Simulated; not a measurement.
# W: a two-dimensional strain map, part 2 of 3

This session takes W and sets out to strain the cell in the xy plane and along z independently.

DFT r2SCAN, scalar-relativistic, plane waves, PAW. The steps go on from the part before.

**13. p = -0.030, q = 0.015**

input.yaml reads:

```yaml
crystal:
  lattice:
    - [0.0, 1.9691, 2.06045]
    - [1.9691, 0.0, 2.06045]
    - [1.9691, 1.9691, 0.0]
  atoms:
    - { symbol: W, position: [0.0, 0.0, 0.0] }
basis:
  ecutwfc: 500
kpoints:
  mp_grid: { grid: [20, 20, 20] }
hamiltonian:
  xc: r2scan
scf:
  occupations: { method: gaussian, width: 0.15 }
output:
  forces: true
  stress: true
  eigenvalues: true
  write_density: true
  write_potential: true
  elf: true
  volumetric_format: npy
```

The run is started by

```
$ dft run input.yaml --threads 1 --pin off --max-ram 2560MiB --backend cpu --events-out ev --progress --plain --runs-dir out
```

Standard output, cut to the lines that bear on the results:

```text
Warning: RAYON_NUM_THREADS=1 ignored (pool sized by the plan → 1); use --threads N
[...]
Pseudopotentials: kind: paw
Pseudopotential: W, paw, valence charge 14, recommended cutoff 500 eV (meta_gga), W.paw
Functional definition: r2SCAN
[...]
Crystal: 1 atoms, lattice volume = 15.978 Å³
Basis set: ecut = 500 eV, 403 PW (Γ), exchange–correlation on 96×96×96 points (64 copies of the dense FFT grid, shifted against one another)
[...]
Fermi energy:    21.876684 eV
[...]
--- Forces (eV/Å), atoms counted from 1 ---
  atom   1  W      0.00000000     0.00000000     0.00000000
[...]
--- Stress (GPa, compression-positive) ---
       -0.180673       0.000000       0.000000
        0.000000      -0.180673       0.000000
        0.000000       0.000000      13.621626
  P = ⅓ Tr σ = 4.4201 GPa (44.201 kbar)
--- Band table (eV; the first three rows and the last of 641) ---
  k-point 0: bands = ["-53.6839", "-16.6590", "-16.6093", "-16.6093", "12.1939", "20.6993", "21.4336", "21.4336", "24.1257", "25.1832", "35.1351"]
[...]
```

Wall time 9.6 s (1 thread of Intel Xeon 6975P-C (Granite Rapids), shared host); peak memory 0.49 GiB.

The maps below are laid out on this run's own conventional cell (a, b, c = 2.785, 2.785, 4.121 Å).

Density in a lattice plane of the grid's cell (edges 2.78 and 4.12 Å, at 0.000 of the third edge), which holds W.

Ten even steps from '0' (0.21 e/Å³) to '9' (5.16 e/Å³):
```
8997420000024799
9985310000013589
6643100000001346
2211000000000112
0000000000000000
0000000000000000
0000000000000000
0000000000000000
0000000000000000
0000000000000000
0000000000000000
0000000000000000
0000000000000000
0000000000000000
0000000000000000
2211000000000112
6643100000001346
9985310000013589
8997420000024799
6898520000025898
```
Columns run along the first of these edges and rows up along the second, over one cell in 16 and 20 even steps from the bottom left corner. Atoms in the plane (fractional): W at (0.00, 0.00).

ELF in the same plane.

Ten even steps from ' ' (0.00) to '@' (0.70):
```
::==%%@@%%**====++====**%%@@%%==
%%%%@@@@##++==++**++==++##@@@@%%
@@@@%%##++====**##**====++##%%@@
****++==--==++######++==--==++**
--------==++####%%####++==------
------==++**##########**++==----
====++++****##########****++++==
********************************
******++++++++++++++++++++++****
****++++++++++++++++++++++++++**
******++++++++++++++++++++++****
********************************
====++++****##########****++++==
------==++**##########**++==----
--------==++####%%####++==------
****++==--==++######++==--==++**
@@@@%%##++====**##**====++##%%@@
%%%%@@@@##++==++**++==++##@@@@%%
::==%%@@%%**====++====**%%@@%%==
  ..**@@@@**====++====**@@@@**..
```
Columns run along the first of these edges and rows up along the second, over one cell in 16 and 20 even steps from the bottom left corner. Atoms in the plane (fractional): W at (0.00, 0.00).

Both are smooth fields of the valence electrons: close to the nuclei they are not physical.

The highest ELF values outside the cores: 0.58 between the atoms, 1.7 Å from W.

**14. At p = -0.015, q = -0.030**

input.yaml reads:

```yaml
crystal:
  lattice:
    - [0.0, 1.99955, 1.9691]
    - [1.99955, 0.0, 1.9691]
    - [1.99955, 1.99955, 0.0]
  atoms:
    - { symbol: W, position: [0.0, 0.0, 0.0] }
basis:
  ecutwfc: 500
kpoints:
  mp_grid: { grid: [20, 20, 20] }
hamiltonian:
  xc: r2scan
scf:
  occupations: { method: gaussian, width: 0.15 }
output:
  forces: true
  stress: true
  eigenvalues: true
```

The run is started by

```
$ dft run input.yaml --threads 1 --pin off --max-ram 2560MiB --backend cpu --events-out ev --progress --plain --runs-dir out
```

Standard output, cut to the lines that bear on the results:

```text
[...]
SCF converged after 6 iterations
Free energy (F): -10396.736428 eV
[...]
E sigma→0 (E₀):  -10396.729652 eV
Entropy (-TS):   -0.013552 eV (-13.552 meV/atom)
Fermi energy:    22.178212 eV
[...]
--- Forces (eV/Å), atoms counted from 1 ---
  atom   1  W     -0.00000000     0.00000000    -0.00000000
[...]
--- Stress (GPa, compression-positive) ---
       11.562346       0.000000       0.000000
        0.000000      11.562346       0.000000
        0.000000       0.000000       4.189986
  P = ⅓ Tr σ = 9.1049 GPa (91.049 kbar)
--- Band table (eV; the first three rows and the last of 641) ---
  k-point 0: bands = ["-53.2788", "-16.2055", "-16.2055", "-16.1904", "12.4865", "21.4413", "21.4413", "21.6876", "24.9184", "25.2702", "35.4898"]
[...]
```

Wall time 6.1 s (1 thread of Intel Xeon 6975P-C (Granite Rapids), shared host); peak memory 0.5 GiB.

**15. At p = -0.015, q = 0.000**

input.yaml: that of step 14 with these lines changed.

```diff
@@ -2,4 +2,4 @@
   lattice:
-    - [0.0, 1.99955, 1.9691]
-    - [1.99955, 0.0, 1.9691]
+    - [0.0, 1.99955, 2.03]
+    - [1.99955, 0.0, 2.03]
     - [1.99955, 1.99955, 0.0]
```

The run is started by

```
$ dft run input.yaml --threads 1 --pin off --max-ram 2560MiB --backend cpu --events-out ev --progress --plain --runs-dir out
```

Standard output, cut to the lines that bear on the results:

```text
[...]
SCF converged after 6 iterations
Free energy (F): -10396.748955 eV
[...]
E sigma→0 (E₀):  -10396.741874 eV
Entropy (-TS):   -0.014161 eV (-14.161 meV/atom)
Fermi energy:    21.418286 eV
[...]
--- Forces (eV/Å), atoms counted from 1 ---
  atom   1  W     -0.00000000     0.00000000    -0.00000000
[...]
--- Stress (GPa, compression-positive) ---
       -2.605507       0.000000       0.000000
        0.000000      -2.605507       0.000000
        0.000000       0.000000       3.956386
  P = ⅓ Tr σ = -0.4182 GPa (-4.182 kbar)
--- Band table (eV; the first three rows and the last of 641) ---
  k-point 0: bands = ["-54.1009", "-17.0785", "-17.0630", "-17.0630", "11.8821", "20.6433", "20.8836", "20.8836", "24.0599", "24.4022", "34.6950"]
[...]
```

Run time: 6.3 s. Hardware: 1 thread of Intel Xeon 6975P-C (Granite Rapids), shared host; peak memory 0.51 GiB.

**16. At p = -0.015, q = 0.030**

input.yaml: that of step 15 with these lines changed.

```diff
@@ -2,4 +2,4 @@
   lattice:
-    - [0.0, 1.99955, 2.03]
-    - [1.99955, 0.0, 2.03]
+    - [0.0, 1.99955, 2.0909]
+    - [1.99955, 0.0, 2.0909]
     - [1.99955, 1.99955, 0.0]
```

The run is started by

```
$ dft run input.yaml --threads 1 --pin off --max-ram 2560MiB --backend cpu --events-out ev --progress --plain --runs-dir out
```

Standard output, cut to the lines that bear on the results:

```text
[...]
SCF converged after 6 iterations
Free energy (F): -10396.756008 eV
[...]
E sigma→0 (E₀):  -10396.749652 eV
Entropy (-TS):   -0.012712 eV (-12.712 meV/atom)
Fermi energy:    20.764611 eV
[...]
--- Forces (eV/Å), atoms counted from 1 ---
  atom   1  W     -0.00000000     0.00000000    -0.00000000
[...]
--- Stress (GPa, compression-positive) ---
      -13.080736       0.000000       0.000000
        0.000000     -13.080736      -0.000000
        0.000000       0.000000      -0.058750
  P = ⅓ Tr σ = -8.7401 GPa (-87.401 kbar)
--- Band table (eV; the first three rows and the last of 641) ---
  k-point 0: bands = ["-54.8857", "-17.9220", "-17.8752", "-17.8752", "11.3189", "19.6710", "20.3666", "20.3666", "22.9025", "23.8878", "33.9690"]
[...]
```

Wall time 6.6 s (1 thread of Intel Xeon 6975P-C (Granite Rapids), shared host); peak memory 0.5 GiB.

**17. At p = 0.000, q = -0.015**

input.yaml: that of step 16 with these lines changed.

```diff
@@ -2,5 +2,5 @@
   lattice:
-    - [0.0, 1.99955, 2.0909]
-    - [1.99955, 0.0, 2.0909]
-    - [1.99955, 1.99955, 0.0]
+    - [0.0, 2.03, 1.99955]
+    - [2.03, 0.0, 1.99955]
+    - [2.03, 2.03, 0.0]
   atoms:
```

The run is started by

```
$ dft run input.yaml --threads 1 --pin off --max-ram 2560MiB --backend cpu --events-out ev --progress --plain --runs-dir out
```

Standard output, cut to the lines that bear on the results:

```text
[...]
SCF converged after 6 iterations
Free energy (F): -10396.745138 eV
[...]
E sigma→0 (E₀):  -10396.738038 eV
Entropy (-TS):   -0.014201 eV (-14.201 meV/atom)
Fermi energy:    21.049194 eV
[...]
--- Forces (eV/Å), atoms counted from 1 ---
  atom   1  W      0.00000000    -0.00000000     0.00000000
[...]
--- Stress (GPa, compression-positive) ---
       -2.391161       0.000000      -0.000000
        0.000000      -2.391161      -0.000000
       -0.000000      -0.000000      -9.482618
  P = ⅓ Tr σ = -4.7550 GPa (-47.550 kbar)
--- Band table (eV; the first three rows and the last of 641) ---
  k-point 0: bands = ["-54.5022", "-17.4951", "-17.4951", "-17.4806", "11.5908", "20.3745", "20.3745", "20.6090", "23.6457", "23.9751", "34.3073"]
[...]
```

It took 6.5 s on 1 thread of Intel Xeon 6975P-C (Granite Rapids), shared host; peak memory 0.5 GiB.

**18. p = 0.000, q = 0.015**

input.yaml: that of step 17 with these lines changed.

```diff
@@ -2,4 +2,4 @@
   lattice:
-    - [0.0, 2.03, 1.99955]
-    - [2.03, 0.0, 1.99955]
+    - [0.0, 2.03, 2.06045]
+    - [2.03, 0.0, 2.06045]
     - [2.03, 2.03, 0.0]
```

The run is started by

```
$ dft run input.yaml --threads 1 --pin off --max-ram 2560MiB --backend cpu --events-out ev --progress --plain --runs-dir out
```

Standard output, cut to the lines that bear on the results:

```text
Warning: RAYON_NUM_THREADS=1 ignored (pool sized by the plan → 1); use --threads N
[...]
[... 3 set-up lines as earlier in the session ...]
[...]
Crystal: 1 atoms, lattice volume = 16.982 Å³
Basis set: ecut = 500 eV, 411 PW (Γ), exchange–correlation on 96×96×96 points (64 copies of the dense FFT grid, shifted against one another)
[...]
Fermi energy:    20.332434 eV
[...]
--- Forces (eV/Å), atoms counted from 1 ---
  atom   1  W      0.00000000     0.00000000     0.00000000
[...]
--- Stress (GPa, compression-positive) ---
      -14.687008       0.000000       0.000000
        0.000000     -14.687008       0.000000
        0.000000       0.000000      -8.527889
  P = ⅓ Tr σ = -12.6340 GPa (-126.340 kbar)
--- Band table (eV; the first three rows and the last of 641) ---
  k-point 0: bands = ["-55.2852", "-18.3212", "-18.3061", "-18.3061", "11.0287", "19.6163", "19.8443", "19.8443", "22.8317", "23.1519", "33.5501"]
[...]
```

Wall time 6.8 s (1 thread of Intel Xeon 6975P-C (Granite Rapids), shared host); peak memory 0.5 GiB.

**19. Point p = 0.015, q = -0.030**

input.yaml: that of step 18 with these lines changed.

```diff
@@ -2,5 +2,5 @@
   lattice:
-    - [0.0, 2.03, 2.06045]
-    - [2.03, 0.0, 2.06045]
-    - [2.03, 2.03, 0.0]
+    - [0.0, 2.06045, 1.9691]
+    - [2.06045, 0.0, 1.9691]
+    - [2.06045, 2.06045, 0.0]
   atoms:
```

The run is started by

```
$ dft run input.yaml --threads 1 --pin off --max-ram 2560MiB --backend cpu --events-out ev --progress --plain --runs-dir out
```

Standard output, cut to the lines that bear on the results:

```text
Warning: RAYON_NUM_THREADS=1 ignored (pool sized by the plan → 1); use --threads N
[...]
[... 3 set-up lines as earlier in the session ...]
[...]
Crystal: 1 atoms, lattice volume = 16.719 Å³
Basis set: ecut = 500 eV, 427 PW (Γ), exchange–correlation on 96×96×96 points (64 copies of the dense FFT grid, shifted against one another)
[...]
Fermi energy:    20.767215 eV
[...]
--- Forces (eV/Å), atoms counted from 1 ---
  atom   1  W     -0.00000000     0.00000000    -0.00000000
[...]
--- Stress (GPa, compression-positive) ---
       -2.913403       0.000000       0.000000
        0.000000      -2.913403       0.000000
        0.000000       0.000000     -20.431022
  P = ⅓ Tr σ = -8.7526 GPa (-87.526 kbar)
--- Band table (eV; the first three rows and the last of 641) ---
  k-point 0: bands = ["-54.8878", "-17.9038", "-17.9038", "-17.8705", "11.3188", "19.9094", "19.9094", "20.5880", "22.9259", "23.8549", "33.9712"]
[...]
```

Wall time 6.4 s (1 thread of Intel Xeon 6975P-C (Granite Rapids), shared host); peak memory 0.51 GiB.

**20. Point p = 0.015, q = 0.000**

input.yaml: that of step 19 with these lines changed.

```diff
@@ -2,4 +2,4 @@
   lattice:
-    - [0.0, 2.06045, 1.9691]
-    - [2.06045, 0.0, 1.9691]
+    - [0.0, 2.06045, 2.03]
+    - [2.06045, 0.0, 2.03]
     - [2.06045, 2.06045, 0.0]
```

The run is started by

```
$ dft run input.yaml --threads 1 --pin off --max-ram 2560MiB --backend cpu --events-out ev --progress --plain --runs-dir out
```

Standard output, cut to the lines that bear on the results:

```text
Warning: RAYON_NUM_THREADS=1 ignored (pool sized by the plan → 1); use --threads N
[...]
[... 3 set-up lines as earlier in the session ...]
[...]
Crystal: 1 atoms, lattice volume = 17.237 Å³
Basis set: ecut = 500 eV, 427 PW (Γ), exchange–correlation on 96×96×96 points (64 copies of the dense FFT grid, shifted against one another)
[...]
Fermi energy:    19.983483 eV
[...]
--- Forces (eV/Å), atoms counted from 1 ---
  atom   1  W     -0.00000000     0.00000000     0.00000000
[...]
--- Stress (GPa, compression-positive) ---
      -13.990845       0.000000       0.000000
        0.000000     -13.990845       0.000000
        0.000000      -0.000000     -20.597184
  P = ⅓ Tr σ = -16.1930 GPa (-161.930 kbar)
--- Band table (eV; the first three rows and the last of 641) ---
  k-point 0: bands = ["-55.6675", "-18.7155", "-18.7155", "-18.7015", "10.7575", "19.3603", "19.3603", "19.5830", "22.4386", "22.7470", "33.1805"]
[...]
```

Run time: 6.7 s. Hardware: 1 thread of Intel Xeon 6975P-C (Granite Rapids), shared host; peak memory 0.5 GiB.

**21. p = 0.015, q = 0.030**

input.yaml: that of step 20 with these lines changed.

```diff
@@ -2,4 +2,4 @@
   lattice:
-    - [0.0, 2.06045, 2.03]
-    - [2.06045, 0.0, 2.03]
+    - [0.0, 2.06045, 2.0909]
+    - [2.06045, 0.0, 2.0909]
     - [2.06045, 2.06045, 0.0]
@@ -19 +19,5 @@
   eigenvalues: true
+  write_density: true
+  write_potential: true
+  elf: true
+  volumetric_format: npy
```

The run is started by

```
$ dft run input.yaml --threads 1 --pin off --max-ram 2560MiB --backend cpu --events-out ev --progress --plain --runs-dir out
```

Standard output, cut to the lines that bear on the results:

```text
[...]
SCF converged after 6 iterations
Free energy (F): -10396.631329 eV
[...]
E sigma→0 (E₀):  -10396.623725 eV
Entropy (-TS):   -0.015207 eV (-15.207 meV/atom)
Fermi energy:    19.305493 eV
[...]
--- Forces (eV/Å), atoms counted from 1 ---
  atom   1  W     -0.00000000     0.00000000     0.00000000
[...]
--- Stress (GPa, compression-positive) ---
      -24.490065       0.000000       0.000000
        0.000000     -24.490065       0.000000
        0.000000       0.000000     -18.852330
  P = ⅓ Tr σ = -22.6108 GPa (-226.108 kbar)
--- Band table (eV; the first three rows and the last of 641) ---
  k-point 0: bands = ["-56.4133", "-19.4983", "-19.4834", "-19.4834", "10.2337", "18.6392", "18.8553", "18.8553", "21.6662", "21.9658", "32.4582"]
[...]
```

It took 9.6 s on 1 thread of Intel Xeon 6975P-C (Granite Rapids), shared host; peak memory 0.49 GiB.

The maps below are laid out on this run's own conventional cell (a, b, c = 2.914, 2.914, 4.182 Å).

Density in a lattice plane of the grid's cell (edges 2.91 and 4.18 Å, at 0.000 of the third edge), which holds W.

Ten even steps from '0' (0.18 e/Å³) to '9' (5.12 e/Å³):
```
8997410000014799
9985210000012589
6542100000001245
2211000000000112
0000000000000000
0000000000000000
0000000000000000
0000000000000000
0000000000000000
0000000000000000
0000000000000000
0000000000000000
0000000000000000
0000000000000000
0000000000000000
2211000000000112
6542100000001245
9985210000012589
8997410000014799
6898410000014898
```
Columns run along the first of these edges and rows up along the second, over one cell in 16 and 20 even steps from the bottom left corner. Atoms in the plane (fractional): W at (0.00, 0.00).

ELF in the same plane.

Values, 12 rows by 8 columns:
```
0.47 0.69 0.53 0.27 0.44 0.27 0.53 0.69
0.60 0.52 0.30 0.36 0.53 0.36 0.30 0.52
0.19 0.20 0.31 0.50 0.59 0.50 0.31 0.20
0.26 0.32 0.45 0.52 0.53 0.52 0.45 0.32
0.41 0.42 0.43 0.44 0.43 0.44 0.43 0.42
0.42 0.41 0.39 0.39 0.39 0.39 0.39 0.41
0.41 0.42 0.43 0.44 0.43 0.44 0.43 0.42
0.26 0.32 0.45 0.52 0.53 0.52 0.45 0.32
0.19 0.20 0.31 0.50 0.59 0.50 0.31 0.20
0.60 0.52 0.30 0.36 0.53 0.36 0.30 0.52
0.47 0.69 0.53 0.27 0.44 0.27 0.53 0.69
0.00 0.50 0.62 0.27 0.39 0.27 0.62 0.50
```
Columns run along the first of these edges and rows up along the second, over one cell in 8 and 12 even steps from the bottom left corner. Atoms in the plane (fractional): W at (0.00, 0.00).

Both are smooth fields of the valence electrons: close to the nuclei they are not physical.

The highest ELF values outside the cores: 0.59 between the atoms, 1.7 Å from W.

**22. p = 0.030, q = -0.015**

input.yaml: that of step 21 with these lines changed.

```diff
@@ -2,5 +2,5 @@
   lattice:
-    - [0.0, 2.06045, 2.0909]
-    - [2.06045, 0.0, 2.0909]
-    - [2.06045, 2.06045, 0.0]
+    - [0.0, 2.0909, 1.99955]
+    - [2.0909, 0.0, 1.99955]
+    - [2.0909, 2.0909, 0.0]
   atoms:
```

The run is started by

```
$ dft run input.yaml --threads 1 --pin off --max-ram 2560MiB --backend cpu --events-out ev --progress --plain --runs-dir out
```

Standard output, cut to the lines that bear on the results:

```text
[...]
SCF converged after 6 iterations
Free energy (F): -10396.692540 eV
[...]
E sigma→0 (E₀):  -10396.686583 eV
Entropy (-TS):   -0.011912 eV (-11.912 meV/atom)
Fermi energy:    19.715674 eV
[...]
--- Forces (eV/Å), atoms counted from 1 ---
  atom   1  W      0.00000000     0.00000000     0.00000000
[...]
--- Stress (GPa, compression-positive) ---
      -14.163190       0.000000       0.000000
        0.000000     -14.163190       0.000000
        0.000000       0.000000     -30.303036
  P = ⅓ Tr σ = -19.5431 GPa (-195.431 kbar)
--- Band table (eV; the first three rows and the last of 641) ---
  k-point 0: bands = ["-56.0326", "-19.1007", "-19.1007", "-19.0689", "10.5043", "18.9181", "18.9181", "19.5626", "21.7616", "22.6313", "32.8593"]
[...]
```

It took 8.6 s on 1 thread of Intel Xeon 6975P-C (Granite Rapids), shared host; peak memory 0.49 GiB.

The maps below are laid out on this run's own conventional cell (a, b, c = 2.957, 2.957, 3.999 Å).

Density in a lattice plane of the grid's cell (edges 2.96 and 4.00 Å, at 0.000 of the third edge), which holds W.

Ten even steps from ' ' (0.19 e/Å³) to '@' (5.25 e/Å³):
```
%%@@@@%%++::              ::++%%@@@@
@@@@%%**--..              ..--**%%@@
****++--..                  ..--++**
::::....                      ....::
                                    
                                    
                                    
                                    
                                    
                                    
                                    
                                    
                                    
                                    
                                    
::::....                      ....::
****++--..                  ..--++**
@@@@%%**--..              ..--**%%@@
%%@@@@%%++::              ::++%%@@@@
**%%@@%%++::..          ..::++%%@@%%
```
Columns run along the first of these edges and rows up along the second, over one cell in 18 and 20 even steps from the bottom left corner. Atoms in the plane (fractional): W at (0.00, 0.00).

ELF in the same plane.

Values, 12 rows by 8 columns:
```
0.42 0.69 0.52 0.22 0.41 0.22 0.52 0.69
0.60 0.57 0.31 0.35 0.53 0.35 0.31 0.57
0.16 0.17 0.29 0.51 0.59 0.51 0.29 0.17
0.19 0.27 0.43 0.52 0.53 0.52 0.43 0.27
0.37 0.41 0.44 0.43 0.41 0.43 0.44 0.41
0.43 0.43 0.41 0.37 0.35 0.37 0.41 0.43
0.37 0.41 0.44 0.43 0.41 0.43 0.44 0.41
0.19 0.27 0.43 0.52 0.53 0.52 0.43 0.27
0.16 0.17 0.29 0.51 0.59 0.51 0.29 0.17
0.60 0.57 0.31 0.35 0.53 0.35 0.31 0.57
0.42 0.69 0.52 0.22 0.41 0.22 0.52 0.69
0.00 0.53 0.60 0.18 0.35 0.18 0.60 0.53
```
Columns run along the first of these edges and rows up along the second, over one cell in 8 and 12 even steps from the bottom left corner. Atoms in the plane (fractional): W at (0.00, 0.00).

Both are smooth fields of the valence electrons: close to the nuclei they are not physical.

Maxima of ELF outside the ion cores: 0.59 between the atoms, 1.8 Å from W.

**23. Point p = 0.030, q = 0.015**

input.yaml reads:

```yaml
crystal:
  lattice:
    - [0.0, 2.0909, 2.06045]
    - [2.0909, 0.0, 2.06045]
    - [2.0909, 2.0909, 0.0]
  atoms:
    - { symbol: W, position: [0.0, 0.0, 0.0] }
basis:
  ecutwfc: 500
kpoints:
  mp_grid: { grid: [20, 20, 20] }
hamiltonian:
  xc: r2scan
scf:
  occupations: { method: gaussian, width: 0.15 }
output:
  forces: true
  stress: true
  eigenvalues: true
```

The run is started by

```
$ dft run input.yaml --threads 1 --pin off --max-ram 2560MiB --backend cpu --events-out ev --progress --plain --runs-dir out
```

Standard output, cut to the lines that bear on the results:

```text
Warning: RAYON_NUM_THREADS=1 ignored (pool sized by the plan → 1); use --threads N
[...]
[... 3 set-up lines as earlier in the session ...]
[...]
Crystal: 1 atoms, lattice volume = 18.016 Å³
Basis set: ecut = 500 eV, 459 PW (Γ), exchange–correlation on 96×96×96 points (64 copies of the dense FFT grid, shifted against one another)
[...]
Fermi energy:    18.975168 eV
[...]
--- Forces (eV/Å), atoms counted from 1 ---
  atom   1  W     -0.00000000     0.00000000     0.00000000
[...]
--- Stress (GPa, compression-positive) ---
      -23.483048       0.000000       0.000000
        0.000000     -23.483048       0.000000
        0.000000       0.000000     -29.509402
  P = ⅓ Tr σ = -25.4918 GPa (-254.918 kbar)
--- Band table (eV; the first three rows and the last of 641) ---
  k-point 0: bands = ["-56.7772", "-19.8713", "-19.8713", "-19.8577", "9.9808", "18.3952", "18.3952", "18.6066", "21.2930", "21.5818", "32.1055"]
[...]
```

Wall time 6.7 s (1 thread of Intel Xeon 6975P-C (Granite Rapids), shared host); peak memory 0.51 GiB.

(Continued in part 3 of 3.)
